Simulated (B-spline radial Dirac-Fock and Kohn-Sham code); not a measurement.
**Inner shells of Np⁶⁶⁺**

Wanted for the Np⁶⁶⁺ ion: its X-ray form factor and Compton profile and the binding energy of each subshell.

Method: a free atom or ion on a radial basis; each step names its model; computed with B-spline radial Dirac-Fock and Kohn-Sham code, version 2.

**1. What is computed**

Np⁶⁶⁺, 1s2 2s2 2p6 3s2 3p6 3d9.

| Quantity | Value |
| --- | --- |
| nuclear charge | 93 |
| electrons | 27 |
| mass number | 237 |
| nuclear rms radius | 5.7436 fm |

**2. Scattering by the electron cloud**

Model: Dirac-Fock average of configuration, finite nucleus; form factor of the spherical density, Waller-Hartree incoherent function, impulse-approximation Compton profiles.

Recorded inputs:

```ini
task = scatter
Z = 93
charge = 66
configuration = 1s2 2s2 2p6 3s2 3p6 3d9
mass_number = 237
rms_radius = 5.7436  # fm
s = [0.0, 0.06, 0.08, 0.09, 0.12, 0.14, 0.18, 0.22, 0.28, 0.35, 0.43, 0.53, 0.66, 0.83, 1.03, 1.28, 1.59, 1.98, 2.46, 3.05, 3.8, 4.72, 5.87]  # 1/A
pz = [0, 0.1, 0.2, 0.3, 0.4, 0.5, 0.6, 0.8, 1.0, 1.2, 1.4, 1.6, 1.8, 2.0, 2.5, 3.0, 4.0, 5.0, 7.0, 10.0, 15.0, 20.0, 30.0, 40.0, 60.0, 100.0]  # a.u.
photon_energy = [2000, 5000, 8047.8, 17479.3, 20000, 50000, 200000, 1000000]  # eV
```

From the run's result record (rounded, not every field):

```text
status: converged
form_factor [e]: [27.0, 26.989, 26.981, 26.976, 26.958, 26.943, 26.905, 26.859, 26.772, 26.645, 26.466, 26.195, 25.765, 25.083, 24.125, 22.736, 20.81, 18.245, 15.169, 11.899, 8.8699, 6.694, 5.3585]
incoherent: [4.994e-11, 0.0090251, 0.01604, 0.020298, 0.036063, 0.049061, 0.081, 0.12081, 0.19513, 0.30361, 0.45553, 0.68575, 1.048, 1.6188, 2.41, 3.5372, 5.0659, 7.0509, 9.3897, 11.92, 14.532, 16.992, 19.273]
compton_total [1/a.u.]: [0.67953, 0.67951, 0.67946, 0.67937, 0.67924, 0.67908, 0.67888, 0.67837, 0.67772, 0.67693, 0.67599, 0.6749, 0.67367, 0.67229, 0.66821, 0.6632, 0.65046, 0.63409, 0.59122, 0.50758, 0.35597, 0.23637, 0.1086, 0.055457, 0.019151, 0.0046752]
shells: ["1s1/2", "2s1/2", "2p1/2", "2p3/2", "3s1/2", "3p1/2", "3p3/2", "3d3/2", "3d5/2"]
occupation: [2.0, 2.0, 2.0, 4.0, 2.0, 2.0, 4.0, 3.6, 5.4]
mean_momentum [a.u.]: [113.69, 40.548, 52.5, 42.035, 20.731, 24.546, 21.554, 25.699, 24.776]
r2 [bohr^2]: 0.39702
r_inverse [1/bohr]: 636.07
r1 [bohr]: 2.7701
coherent [b]: [483.6, 476.54, 463.63, 396.66, 374.81, 165.66, 20.641, 1.1025]
incoherent_cross_section [b]: [0.021433, 0.13061, 0.32734, 1.3354, 1.6665, 5.2516, 8.5494, 5.5009]
radial_jk:
  3d: {"j0": [1.0, 0.99947, 0.99906, 0.99881, 0.99789, 0.99713, 0.99526, 0.99292, 0.98856, 0.98218, 0.97323, 0.95962, 0.93809, 0.90389, 0.85591, 0.78643, 0.6902, 0.56234, 0.40968, 0.24897, 0.10412, 0.0099437, -0.027059], "j2": [0.0, 0.00021126, 0.00037547, 0.00047512, 0.00084408, 0.0011483, 0.0018956, 0.0028268, 0.0045645, 0.0070987, 0.010644, 0.016007, 0.024421, 0.037607, 0.055707, 0.081037, 0.11417, 0.15402, 0.19331, 0.21974, 0.2182, 0.18079, 0.11907], "j4": [0.0, 1.7952e-08, 5.6719e-08, 9.0838e-08, 2.8691e-07, 5.3125e-07, 1.4498e-06, 3.23e-06, 8.449e-06, 2.0535e-05, 4.6486e-05, 0.00010624, 0.0002515, 0.0006131, 0.0014006, 0.0031534, 0.0068789, 0.014467, 0.02826, 0.050014, 0.078696, 0.10393, 0.11173], "r2": 0.019914, "r4": 0.00066965, "r6": 3.4122e-05}
```

The scattering functions against s = sin θ / λ:

```
s (1/Å)  f (e)  f / N     S(s)
      0  27.00  1.000        0
 0.0800  26.98  0.999  0.01604
  0.120  26.96  0.998  0.03606
  0.180  26.91  0.996  0.08100
  0.280  26.77  0.992   0.1951
  0.430  26.47  0.980   0.4555
  0.660  25.77  0.954    1.048
   1.03  24.12  0.894    2.410
   1.59  20.81  0.771    5.066
   2.46  15.17  0.562    9.390
   3.80  8.870  0.329    14.53
   5.87  5.358  0.198    19.27
```

**3. Hole states by ΔSCF**

Model: Dirac-Fock average of configuration, Delta-SCF, finite nucleus, first-order Breit with its frequency dependence, self-energy and vacuum polarisation.

Recorded inputs:

```ini
task = binding
```

From the run's result record (rounded, not every field):

```text
status: converged
shells: ["K", "L1", "L2", "L3", "M1", "M2", "M3", "M4,5"]
total_energy_parts [Ha]: [-24765.7086, 39.7432672, -3.97336821, -1.0194706, 35.0631735, -8.43728773]
koopmans [eV]: [124010.0, 26956.1, 26157.9, 22085.2, 9861.18, 9513.26, 8507.59, 7874.21]
dirac_coulomb [eV]: [123953.0, 26936.7, 26133.7, 22066.1, 9858.24, 9509.55, 8504.92, 7870.46]
gaunt [eV]: [-547.391, -68.4678, -114.292, -72.3606, -15.9882, -25.7316, -16.2706, -10.4091]
retardation [eV]: [39.4922, 6.33372, 11.0884, 11.2881, 1.69071, 2.65726, 2.66606, 1.46711]
breit_frequency [eV]: [12.6023, -1.01572, -0.467521, 5.88036, -0.265717, -0.467786, 1.37644, 0.0106793]
self_energy [eV]: [-357.233, -59.4268, -5.84756, -5.81047, -14.8575, -2.03192, -1.83961, 0.315192]
vacuum_polarisation [eV]: [90.6337, 14.5328, 1.82363, -0.368333, 3.60568, 0.532437, -0.0925647, -0.103081]
binding [eV]: [123191.0, 26828.7, 26026.0, 22004.7, 9832.42, 9484.51, 8490.76, 7861.74]
mean_radius [bohr]: [0.0134369, 0.0554163, 0.0448466, 0.0550739, 0.14129, 0.13241, 0.149028, 0.132976]
```

total_energy_parts: Dirac-Coulomb, Gaunt, retardation, frequency dependence, self-energy, vacuum polarisation. 

Each level as Koopmans' value plus corrections (eV):

```
level        -ε  relaxation    Breit      QED   binding
    K  124009.6      -56.65  -495.30  -266.60  123191.1
   L1   26956.1      -19.37   -63.15   -44.89   26828.7
   L2   26157.9      -24.17  -103.67    -4.02   26026.0
   L3   22085.2      -19.08   -55.19    -6.18   22004.7
   M1    9861.2       -2.95   -14.56   -11.25    9832.4
   M2    9513.3       -3.71   -23.54    -1.50    9484.5
   M3    8507.6       -2.68   -12.23    -1.93    8490.8
 M4,5    7874.2       -3.75    -8.93     0.21    7861.7
```

**4. Summary of results**

```
                             quantity          value
     rms radius of the electron cloud     0.121 bohr
                form factor halves at        2.8 1/Å
              Compton profile at zero  0.6795 1/a.u.
         deepest level listed, K (1s)    123191.1 eV
               least bound, M4,5 (3d)      7861.7 eV
ionisation energy, NIST (theoretical)     7770.00 eV
```

What this shows: The form factor starts at the 27 electrons and halves by s = 2.8 1/Å. Incoherent scattering outweighs coherent from 1000 keV on, among the energies asked. For K (1s), relaxation takes off 56.6 eV, Breit terms shift it by -495.30 and QED by -266.60 eV. NIST's ionisation energy differs by -91.74 eV from the least binding energy; the calculation averages open shells over their j components and terms. The Hartree-Fock and Dirac-Fock values hold no electron correlation.
